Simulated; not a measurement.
# C₃H₁₁GeInSi: a spread of methods and bases

How do the results and run time of C₃H₁₁GeInSi respond when the settings are drawn wide?

Program: an electronic-structure code, Gaussian basis. Level of theory: the settings change from run to run. These are calculated values, not measurements.

### 1 The relaxed structure

The structure was relaxed beforehand with PBE0-D4 in a triple-zeta def2 set. In takes a core potential in def2 sets; no spin-orbit term is included.

SMILES `C[SiH2]/C=[C](/[GeH3])[InH2]`, 17 atoms, charge 0, spin multiplicity 1.

Atoms are counted from 1 here; the program's logs count them from 0.

Bond lengths: C1–Si2 1.865 Å, C1–H7 1.093 Å, C1–H8 1.092 Å, C1–H9 1.092 Å, Si2–C3 1.856 Å, Si2–H10 1.522 Å, Si2–H11 1.489 Å, C3–C4 1.343 Å, C3–H12 1.096 Å, C4–Ge5 1.945 Å, C4–In6 2.178 Å, Ge5–H13 1.542 Å, Ge5–H14 1.542 Å, Ge5–H15 1.541 Å, In6–H16 1.724 Å, In6–H17 1.726 Å. Angles: Si2–C1–H7 110.1°, Si2–C1–H8 110.6°, Si2–C1–H9 111.2°, H7–C1–H8 108.2°, H7–C1–H9 108.0°, H8–C1–H9 108.6°, C1–Si2–C3 114.8°, C1–Si2–H10 108.3°, C1–Si2–H11 110.2°, C3–Si2–H10 103.5°, C3–Si2–H11 113.5°, H10–Si2–H11 105.7°, Si2–C3–C4 120.1°, Si2–C3–H12 119.3°, C4–C3–H12 120.6°, C3–C4–Ge5 119.4°, C3–C4–In6 117.4°, Ge5–C4–In6 123.1° and more.

### 2 B97M-V/def2-TZVP

This run has atoms shaken by 0.03 Å, a point charge of 0.50 e beside it.

Input file in.yaml:

```yaml
crystal:
  periodic: [false, false, false]
  atoms:
    - {symbol: C, position_ang: [1.093543, -2.530281, -1.038968]}
    - {symbol: Si, position_ang: [1.404331, -0.910148, -0.133321]}
    - {symbol: C, position_ang: [0.372116, 0.523955, -0.686274]}
    - {symbol: C, position_ang: [-0.560035, 1.003397, 0.150677]}
    - {symbol: Ge, position_ang: [-1.673988, 2.540162, -0.445297]}
    - {symbol: In, position_ang: [-0.706770, 0.222436, 2.156533]}
    - {symbol: H, position_ang: [1.419843, -2.424209, -2.026589]}
    - {symbol: H, position_ang: [0.097165, -2.740574, -0.965370]}
    - {symbol: H, position_ang: [1.774661, -3.303167, -0.626938]}
    - {symbol: H, position_ang: [1.103848, -1.040547, 1.296873]}
    - {symbol: H, position_ang: [2.869126, -0.553401, -0.130138]}
    - {symbol: H, position_ang: [0.446724, 0.879462, -1.740361]}
    - {symbol: H, position_ang: [-1.341499, 2.829467, -1.934883]}
    - {symbol: H, position_ang: [-3.167564, 2.076160, -0.343635]}
    - {symbol: H, position_ang: [-1.525292, 3.686665, 0.465031]}
    - {symbol: H, position_ang: [0.155669, 1.035214, 3.445373]}
    - {symbol: H, position_ang: [-1.692854, -1.072733, 2.461735]}
basis:
  gaussian: {orbitals: def2-TZVP, point_charges: [{charge: 0.50, position_ang: [7.863, 0.349, 0.914]}]}
hamiltonian: {xc: {name: B97M-V}}
output: {forces: true}
```

On the command line:

```console
$ dft run in.yaml --threads 2 --pin off --events-out ev --progress --plain --max-ram 32768MiB --backend cuda --devices 0, --max-vram 18GiB
```

What it wrote (excerpt; [...] marks lines left out):

```text
Functional definition: B97M-V
  name "B97M-V"
  cite "Mardirossian & Head-Gordon, J. Chem. Phys. 142, 074111 (2015) doi:10.1063/1.4907719"
  cite "Becke, J. Chem. Phys. 107, 8554 (1997) doi:10.1063/1.475007"
  cite "Vydrov & Van Voorhis, J. Chem. Phys. 133, 244103 (2010) doi:10.1063/1.3521275"
  # Of w^i u^j: cxij and so on, Table III.
[...]
  gx(w, u) = cx00 + cx01*u + cx02*u^2 + (cx10 + cx11*u)*w
  gss(w, u) = css00 + css02*u^2 + css10*w + (css32*w^3 + css42*w^4)*u^2
  gos(w, u) = cos00 + cos01*u + cos03*u^3 + cos10*w + cos32*w^3*u^2
[...]
      + integral(e_c_pw_mod_opposite_spin*gos(b97_w_opposite, b97_u_opposite)) + vv10(b, c)
2022 factors; their error is unknown
[...]
mean field -72847.71591737 eV, -2677.1041820079 hartree, gradient 8.0e-5 eV, S^2 0.000000; 0 other end points of the search recorded, 0 dependent functions left out
[...]
reference -72847.71602280 eV, -2677.1041858827 hartree; 48, 48 occupied and 246, 246 virtual orbitals, 2022 factors
Total energy: -72847.71602280 eV, -2677.1041858827 hartree
Atom 0 at     1.093543    -2.530281    -1.038968 Å, force     3.174402     0.694530     1.772362 eV/Å
Atom 1 at     1.404331    -0.910148    -0.133321 Å, force     0.574688     0.128950    -1.011485 eV/Å
Atom 2 at     0.372116     0.523955    -0.686274 Å, force    -0.186526    -0.306216    -0.549903 eV/Å
Atom 3 at    -0.560035     1.003397     0.150677 Å, force    -0.144737     1.048155    -0.439639 eV/Å
Atom 4 at    -1.673988     2.540162    -0.445297 Å, force    -0.370761    -1.888009    -0.783600 eV/Å
Atom 5 at    -0.706770     0.222436     2.156533 Å, force     0.760526     0.619006     0.212381 eV/Å
Atom 6 at     1.419843    -2.424209    -2.026589 Å, force     0.109400     0.252945    -1.648164 eV/Å
Atom 7 at     0.097165    -2.740574    -0.965370 Å, force    -2.420971    -0.988568     0.052625 eV/Å
Atom 8 at     1.774661    -3.303167    -0.626938 Å, force    -0.839024     0.262130     0.007809 eV/Å
Atom 9 at     1.103848    -1.040547     1.296873 Å, force    -0.318008    -0.130461     0.778463 eV/Å
Atom 10 at     2.869126    -0.553401    -0.130138 Å, force    -0.120661    -0.164397    -0.085960 eV/Å
Atom 11 at     0.446724     0.879462    -1.740361 Å, force     0.037781    -0.058331     0.691127 eV/Å
Atom 12 at    -1.341499     2.829467    -1.934883 Å, force    -0.006617     0.131389     0.236894 eV/Å
Atom 13 at    -3.167564     2.076160    -0.343635 Å, force     0.287330     0.177027    -0.059857 eV/Å
Atom 14 at    -1.525292     3.686665     0.465031 Å, force     0.239736     1.059475     0.675128 eV/Å
Atom 15 at     0.155669     1.035214     3.445373 Å, force    -0.043886     0.023024    -0.066523 eV/Å
Atom 16 at    -1.692854    -1.072733     2.461735 Å, force    -0.721139    -0.863818     0.216147 eV/Å
Dipole moment:    -0.067357    -0.190022    -0.307106 e Å
```

Run time: 22 s. Hardware: 1 × H100 (card shared with other runs) with 2 threads of AMD EPYC 7R13, shared host; peak host memory 0.97 GiB.

Largest force 3.701 eV/Å, dipole 1.76 D.

### 3 CAM-B3LYP/def2-TZVPD

Set apart from the defaults: charge -1, multiplicity 2, atoms shaken by 0.08 Å, finite nuclei, a point charge of 2.00 e beside it.

Input file in.yaml:

```yaml
crystal:
  periodic: [false, false, false]
  atoms:
    - {symbol: C, position_ang: [1.003630, -2.397287, -0.970171]}
    - {symbol: Si, position_ang: [1.380634, -0.873629, -0.189360]}
    - {symbol: C, position_ang: [0.309178, 0.593295, -0.719669]}
    - {symbol: C, position_ang: [-0.481646, 1.043111, 0.127435]}
    - {symbol: Ge, position_ang: [-1.723484, 2.610769, -0.450358]}
    - {symbol: In, position_ang: [-0.709850, 0.207395, 2.180576]}
    - {symbol: H, position_ang: [1.233162, -2.413644, -2.052416]}
    - {symbol: H, position_ang: [0.001847, -2.837455, -0.854964]}
    - {symbol: H, position_ang: [1.858647, -3.138638, -0.642905]}
    - {symbol: H, position_ang: [0.948442, -1.134820, 1.276563]}
    - {symbol: H, position_ang: [2.682510, -0.561724, -0.086307]}
    - {symbol: H, position_ang: [0.400145, 0.998766, -1.541928]}
    - {symbol: H, position_ang: [-1.365509, 2.840271, -1.853587]}
    - {symbol: H, position_ang: [-3.118064, 2.045866, -0.319488]}
    - {symbol: H, position_ang: [-1.533477, 3.563678, 0.392896]}
    - {symbol: H, position_ang: [0.217502, 1.190977, 3.398306]}
    - {symbol: H, position_ang: [-1.882823, -1.161650, 2.595686]}
basis:
  gaussian: {orbitals: def2-TZVPD, nuclear_model: gaussian, point_charges: [{charge: 2.00, position_ang: [5.812, -0.961, 0.095]}]}
total_charge: -1
magnetization: {spin_polarized: true, initial_magnetization: 1}
hamiltonian: {xc: {name: CAM-B3LYP}}
```

Launched as before.

What it wrote (excerpt; [...] marks lines left out):

```text
Functional definition: CAM-B3LYP
  name "CAM-B3LYP"
  cite "Yanai, Tew & Handy, Chem. Phys. Lett. 393, 51 (2004) doi:10.1016/j.cplett.2004.06.011"
  cite "Iikura, Tsuneda, Yanai & Hirao, J. Chem. Phys. 115, 3540 (2001) doi:10.1063/1.1383587"
  cite "Becke, Phys. Rev. A 38, 3098 (1988) doi:10.1103/PhysRevA.38.3098"
  cite "Lee, Yang & Parr, Phys. Rev. B 37, 785 (1988) doi:10.1103/PhysRevB.37.785"
  cite "Vosko, Wilk & Nusair, Can. J. Phys. 58, 1200 (1980) doi:10.1139/p80-159"
[...]
  # Exact exchange under (alpha + beta erf(omega r))/r, Becke's under what is left of 1/r.
[...]
2287 factors; their error is unknown
941 factors; integrals over basis functions are off by at most 1.0e-5 eV
[...]
a density is far from that of the atoms, so the factors are made again for it
2881 factors; integrals over basis functions are off by at most 1.0e-3 eV
957 factors; integrals over basis functions are off by at most 9.3e-6 eV
mean field -72871.48331336 eV, -2677.9776177004 hartree, gradient 1.9e-5 eV, S^2 0.752093; 0 other end points of the search recorded, 0 dependent functions left out
reference -72871.48355146 eV, -2677.9776264505 hartree; 49, 48 occupied and 314, 315 virtual orbitals, 2881 factors
Total energy: -72871.48355146 eV, -2677.9776264505 hartree
```

It took 36 s on 1 × H100 (card shared with other runs) with 2 threads of AMD EPYC 7R13, shared host; peak host memory 1.1 GiB.

⟨S²⟩ 0.752.

### 4 B2GP-PLYP/def2-mTZVPP

This run has atoms shaken by 0.15 Å, the search for lower states set to full.

Input file in.yaml:

```yaml
crystal:
  periodic: [false, false, false]
  atoms:
    - {symbol: C, position_ang: [1.177494, -2.461920, -0.916953]}
    - {symbol: Si, position_ang: [1.434589, -0.795661, 0.040647]}
    - {symbol: C, position_ang: [0.454147, 0.914880, -0.568585]}
    - {symbol: C, position_ang: [-0.714316, 0.996884, 0.219866]}
    - {symbol: Ge, position_ang: [-1.520039, 2.603902, -0.586879]}
    - {symbol: In, position_ang: [-0.530925, 0.143878, 2.325123]}
    - {symbol: H, position_ang: [1.374803, -2.403251, -1.730746]}
    - {symbol: H, position_ang: [0.125603, -2.902633, -0.802233]}
    - {symbol: H, position_ang: [1.868873, -3.646943, -0.602564]}
    - {symbol: H, position_ang: [0.768627, -1.066041, 1.416904]}
    - {symbol: H, position_ang: [2.928613, -0.577798, 0.066532]}
    - {symbol: H, position_ang: [0.620113, 0.647516, -1.836883]}
    - {symbol: H, position_ang: [-1.422358, 2.730508, -1.729132]}
    - {symbol: H, position_ang: [-3.066870, 2.292333, -0.449355]}
    - {symbol: H, position_ang: [-1.626112, 3.950479, 0.112085]}
    - {symbol: H, position_ang: [0.257882, 1.090937, 3.491404]}
    - {symbol: H, position_ang: [-1.846259, -1.082920, 2.575325]}
basis:
  gaussian: {orbitals: def2-mTZVPP}
hamiltonian: {xc: {name: B2GP-PLYP}}
scf: {lower_state_search: full}
```

On the command line:

```console
$ dft run in.yaml --threads 2 --pin off --events-out ev --progress --plain --max-ram 32768MiB --backend cpu
```

What it wrote (excerpt; [...] marks lines left out):

```text
Functional definition: B2GP-PLYP
  name "B2GP-PLYP"
  cite "Karton, Tarnopolsky, Lamère, Schatz & Martin, J. Phys. Chem. A 112, 12868 (2008) doi:10.1021/jp801805p"
  cite "Becke, Phys. Rev. A 38, 3098 (1988) doi:10.1103/PhysRevA.38.3098"
  cite "Lee, Yang & Parr, Phys. Rev. B 37, 785 (1988) doi:10.1103/PhysRevB.37.785"
[...]
2082 factors; integrals over basis functions are off by at most 1.5e-3 eV
[...]
mean field -72808.11390411 eV, -2675.6488348640 hartree, gradient 4.9e-6 eV, S^2 0.000000; 0 other end points of the search recorded, 0 dependent functions left out
21 core orbitals not correlated: weight in the atoms' cores, before any rotation towards them, 1.000 or more for the frozen orbitals, at most 0.000 for the correlated occupied ones
reference -72808.11409289 eV, -2675.6488418016 hartree; 27, 27 occupied and 163, 163 virtual orbitals, 2082 factors
second order -29.39047792 eV of doubles, -0.00000000 eV of singles
Total energy: -72818.69466494 eV, -2676.0376706527 hartree
```

Run time: 18 s. Hardware: 2 threads of AMD EPYC 7R13, shared host; peak memory 0.8 GiB.

### 5 B2PLYP/def2-TZVPP

Options: coordinates scaled by 0.96.

Input file in.yaml:

```yaml
crystal:
  periodic: [false, false, false]
  atoms:
    - {symbol: C, position_ang: [1.079435, -2.421610, -0.959729]}
    - {symbol: Si, position_ang: [1.375682, -0.863642, -0.128492]}
    - {symbol: C, position_ang: [0.333479, 0.479107, -0.662370]}
    - {symbol: C, position_ang: [-0.532081, 0.987429, 0.146237]}
    - {symbol: Ge, position_ang: [-1.632698, 2.376247, -0.443299]}
    - {symbol: In, position_ang: [-0.620604, 0.201684, 2.081592]}
    - {symbol: H, position_ang: [1.319998, -2.339485, -1.977975]}
    - {symbol: H, position_ang: [0.070342, -2.695163, -0.883463]}
    - {symbol: H, position_ang: [1.666207, -3.187456, -0.549024]}
    - {symbol: H, position_ang: [1.031443, -1.022730, 1.283010]}
    - {symbol: H, position_ang: [2.769898, -0.547749, -0.153972]}
    - {symbol: H, position_ang: [0.424305, 0.841909, -1.645749]}
    - {symbol: H, position_ang: [-1.315309, 2.715473, -1.849021]}
    - {symbol: H, position_ang: [-3.054124, 1.976699, -0.341657]}
    - {symbol: H, position_ang: [-1.447887, 3.572072, 0.408278]}
    - {symbol: H, position_ang: [0.205922, 0.968899, 3.293218]}
    - {symbol: H, position_ang: [-1.673996, -1.041675, 2.382406]}
basis:
  gaussian: {orbitals: def2-TZVPP}
hamiltonian: {xc: {name: B2PLYP}}
output: {forces: true}
```

On the command line:

```console
$ dft run in.yaml --threads 2 --pin off --events-out ev --progress --plain --max-ram 32768MiB --backend cuda --devices 0, --max-vram 18GiB
```

What it wrote (excerpt; [...] marks lines left out):

```text
Functional definition: B2PLYP
  name "B2PLYP"
  cite "Grimme, J. Chem. Phys. 124, 034108 (2006) doi:10.1063/1.2148954"
  cite "Becke, Phys. Rev. A 38, 3098 (1988) doi:10.1103/PhysRevA.38.3098"
  cite "Lee, Yang & Parr, Phys. Rev. B 37, 785 (1988) doi:10.1103/PhysRevB.37.785"
[...]
2440 factors; integrals over basis functions are off by at most 1.3e-3 eV
[...]
mean field -72826.44477674 eV, -2676.3224820080 hartree, gradient 7.4e-6 eV, S^2 0.000000; 0 other end points of the search recorded, 0 dependent functions left out
21 core orbitals not correlated: weight in the atoms' cores, before any rotation towards them, 1.000 or more for the frozen orbitals, at most 0.000 for the correlated occupied ones
reference -72826.44502564 eV, -2676.3224911550 hartree; 27, 27 occupied and 339, 339 virtual orbitals, 2440 factors
second order -39.51797081 eV of doubles, -0.00000000 eV of singles
[...]
Atom 7 at     0.070342    -2.695163    -0.883463 Å, force    -1.490521    -0.450591     0.087163 eV/Å
Atom 8 at     1.666207    -3.187456    -0.549024 Å, force     0.853442    -1.175295     0.573800 eV/Å
Atom 9 at     1.031443    -1.022730     1.283010 Å, force    -0.139773    -0.147503     0.886534 eV/Å
Atom 10 at     2.769898    -0.547749    -0.153972 Å, force     1.077269     0.240414    -0.000810 eV/Å
Atom 11 at     0.424305     0.841909    -1.645749 Å, force     0.148221     0.544934    -1.496368 eV/Å
Atom 12 at    -1.315309     2.715473    -1.849021 Å, force     0.225413     0.255876    -1.031522 eV/Å
Atom 13 at    -3.054124     1.976699    -0.341657 Å, force    -1.063578    -0.270519     0.066583 eV/Å
Atom 14 at    -1.447887     3.572072     0.408278 Å, force     0.119125     0.902024     0.617525 eV/Å
Atom 15 at     0.205922     0.968899     3.293218 Å, force     0.458309     0.424167     0.711308 eV/Å
Atom 16 at    -1.673996    -1.041675     2.382406 Å, force    -0.598638    -0.704097     0.196534 eV/Å
Dipole moment:     0.177598    -0.247983    -0.318521 e Å
```

It took 23 s on 1 × H100 (card shared with other runs) with 2 threads of AMD EPYC 7R13, shared host; peak host memory 2.4 GiB.

Largest force 2.575 eV/Å, dipole 2.12 D.

### 6 PBE0-DH/def2-mTZVP

Options: a grid of angular degree 23.

Input file in.yaml:

```yaml
crystal:
  periodic: [false, false, false]
  atoms:
    - {symbol: C, position_ang: [1.124411, -2.522510, -0.999718]}
    - {symbol: Si, position_ang: [1.433002, -0.899627, -0.133845]}
    - {symbol: C, position_ang: [0.347374, 0.499069, -0.689968]}
    - {symbol: C, position_ang: [-0.554251, 1.028572, 0.152330]}
    - {symbol: Ge, position_ang: [-1.700728, 2.475258, -0.461769]}
    - {symbol: In, position_ang: [-0.646463, 0.210088, 2.168325]}
    - {symbol: H, position_ang: [1.374998, -2.436964, -2.060391]}
    - {symbol: H, position_ang: [0.073273, -2.807462, -0.920274]}
    - {symbol: H, position_ang: [1.735633, -3.320266, -0.571900]}
    - {symbol: H, position_ang: [1.074419, -1.065344, 1.336468]}
    - {symbol: H, position_ang: [2.885311, -0.570572, -0.160388]}
    - {symbol: H, position_ang: [0.441984, 0.876989, -1.714321]}
    - {symbol: H, position_ang: [-1.370113, 2.828618, -1.926064]}
    - {symbol: H, position_ang: [-3.181379, 2.059061, -0.355893]}
    - {symbol: H, position_ang: [-1.508216, 3.720908, 0.425290]}
    - {symbol: H, position_ang: [0.214502, 1.009270, 3.430436]}
    - {symbol: H, position_ang: [-1.743746, -1.085078, 2.481673]}
basis:
  gaussian: {orbitals: def2-mTZVP, final_grid: {core_spheres: 8, valence_spheres: 7, degree: 23}}
hamiltonian: {xc: {name: PBE0-DH}}
output: {forces: true}
```

On the command line:

```console
$ dft run in.yaml --threads 2 --pin off --events-out ev --progress --plain --max-ram 32768MiB --backend cpu
```

What it wrote:

```text
Functional definition: PBE0-DH
  name "PBE0-DH"
  cite "Brémond & Adamo, J. Chem. Phys. 135, 024106 (2011) doi:10.1063/1.3604569"
  cite "Perdew, Burke & Ernzerhof, Phys. Rev. Lett. 77, 3865 (1996) doi:10.1103/PhysRevLett.77.3865"
  parameter a = 1/2
  parameter c = 1/8
  exchange = (1 - a)*pbe_x + a*exact_x
  correlation = (1 - c)*pbe_c + c*(mp2_os + mp2_ss)
1882 factors; integrals over basis functions are off by at most 1.1e-3 eV
mean field evaluation 1: about -72827.2418 eV, gradient 5.7e1 eV
mean field evaluation 2: about -72827.2393 eV, gradient 5.7e1 eV
mean field evaluation 4: about -72834.5902 eV, gradient 6.6e0 eV
mean field evaluation 8: about -72834.7093 eV, gradient 7.9e-1 eV
mean field evaluation 16: about -72834.7109 eV, gradient 2.5e-4 eV
mean field -72834.71085071 eV, -2676.6262546236 hartree, gradient 3.7e-6 eV, S^2 0.000000; 0 other end points of the search recorded, 0 dependent functions left out
21 core orbitals not correlated: weight in the atoms' cores, before any rotation towards them, 1.000 or more for the frozen orbitals, at most 0.000 for the correlated occupied ones
reference -72834.71088317 eV, -2676.6262558162 hartree; 27, 27 occupied and 136, 136 virtual orbitals, 1882 factors
second order -27.97516143 eV of doubles, -0.00000000 eV of singles
the calculation of the forces begins
Total energy: -72838.20777835 eV, -2676.7547643438 hartree
Atom 0 at     1.124411    -2.522510    -0.999718 Å, force     0.002200    -0.042652    -0.038062 eV/Å
Atom 1 at     1.433002    -0.899627    -0.133845 Å, force     0.140901    -0.051652     0.026381 eV/Å
Atom 2 at     0.347374     0.499069    -0.689968 Å, force    -0.069704     0.099445    -0.059903 eV/Å
Atom 3 at    -0.554251     1.028572     0.152330 Å, force    -0.011012     0.033393    -0.053874 eV/Å
Atom 4 at    -1.700728     2.475258    -0.461769 Å, force    -0.006351     0.010258    -0.004335 eV/Å
Atom 5 at    -0.646463     0.210088     2.168325 Å, force    -0.022373     0.028510     0.024161 eV/Å
Atom 6 at     1.374998    -2.436964    -2.060391 Å, force    -0.044324    -0.058404     0.122654 eV/Å
Atom 7 at     0.073273    -2.807462    -0.920274 Å, force     0.140487     0.000838    -0.029067 eV/Å
Atom 8 at     1.735633    -3.320266    -0.571900 Å, force    -0.089134     0.069046    -0.078786 eV/Å
Atom 9 at     1.074419    -1.065344     1.336468 Å, force    -0.001040     0.025448    -0.071284 eV/Å
Atom 10 at     2.885311    -0.570572    -0.160388 Å, force    -0.072764    -0.011616     0.003990 eV/Å
Atom 11 at     0.441984     0.876989    -1.714321 Å, force     0.000974    -0.048902     0.112588 eV/Å
Atom 12 at    -1.370113     2.828618    -1.926064 Å, force    -0.021566    -0.012131     0.071736 eV/Å
Atom 13 at    -3.181379     2.059061    -0.355893 Å, force     0.072259     0.026748    -0.009430 eV/Å
Atom 14 at    -1.508216     3.720908     0.425290 Å, force    -0.012549    -0.056561    -0.049730 eV/Å
Atom 15 at     0.214502     1.009270     3.430436 Å, force     0.009405     0.007223     0.023694 eV/Å
Atom 16 at    -1.743746    -1.085078     2.481673 Å, force    -0.015408    -0.018992     0.009267 eV/Å
Dipole moment:     0.168733    -0.236468    -0.286479 e Å
```

Run time: 22 s. Hardware: 2 threads of AMD EPYC 7R13, shared host; peak memory 0.74 GiB.

Largest force 0.152 eV/Å, dipole 1.96 D.

### 7 PBE0-DH/def2-mTZVP

This run has multiplicity 3.

Changes to in.yaml since step 6:

```diff
@@ -21,4 +21,4 @@
 basis:
-  gaussian: {orbitals: def2-mTZVP, final_grid: {core_spheres: 8, valence_spheres: 7, degree: 23}}
+  gaussian: {orbitals: def2-mTZVP}
+magnetization: {spin_polarized: true, initial_magnetization: 2}
 hamiltonian: {xc: {name: PBE0-DH}}
-output: {forces: true}
```

The command is unchanged.

What it wrote (excerpt; [...] marks lines left out):

```text
Functional definition: PBE0-DH
  name "PBE0-DH"
  cite "Brémond & Adamo, J. Chem. Phys. 135, 024106 (2011) doi:10.1063/1.3604569"
  cite "Perdew, Burke & Ernzerhof, Phys. Rev. Lett. 77, 3865 (1996) doi:10.1103/PhysRevLett.77.3865"
[...]
1882 factors; integrals over basis functions are off by at most 1.1e-3 eV
[...]
mean field -72830.89956050 eV, -2676.4861922916 hartree, gradient 7.9e-6 eV, S^2 2.013176; 4 other end points of the search recorded, 0 dependent functions left out
21 core orbitals not correlated: weight in the atoms' cores, before any rotation towards them, 1.000 or more for the frozen orbitals, at most 0.000 for the correlated occupied ones
reference -72830.89959652 eV, -2676.4861936151 hartree; 28, 26 occupied and 135, 137 virtual orbitals, 1882 factors
second order -26.30325860 eV of doubles, -0.00000000 eV of singles
Total energy: -72834.18750384 eV, -2676.6070219807 hartree
```

Wall time 58 s (2 threads of AMD EPYC 7R13, shared host); peak memory 1.2 GiB.

⟨S²⟩ 2.013.

(Continued in part 2 of 2.)
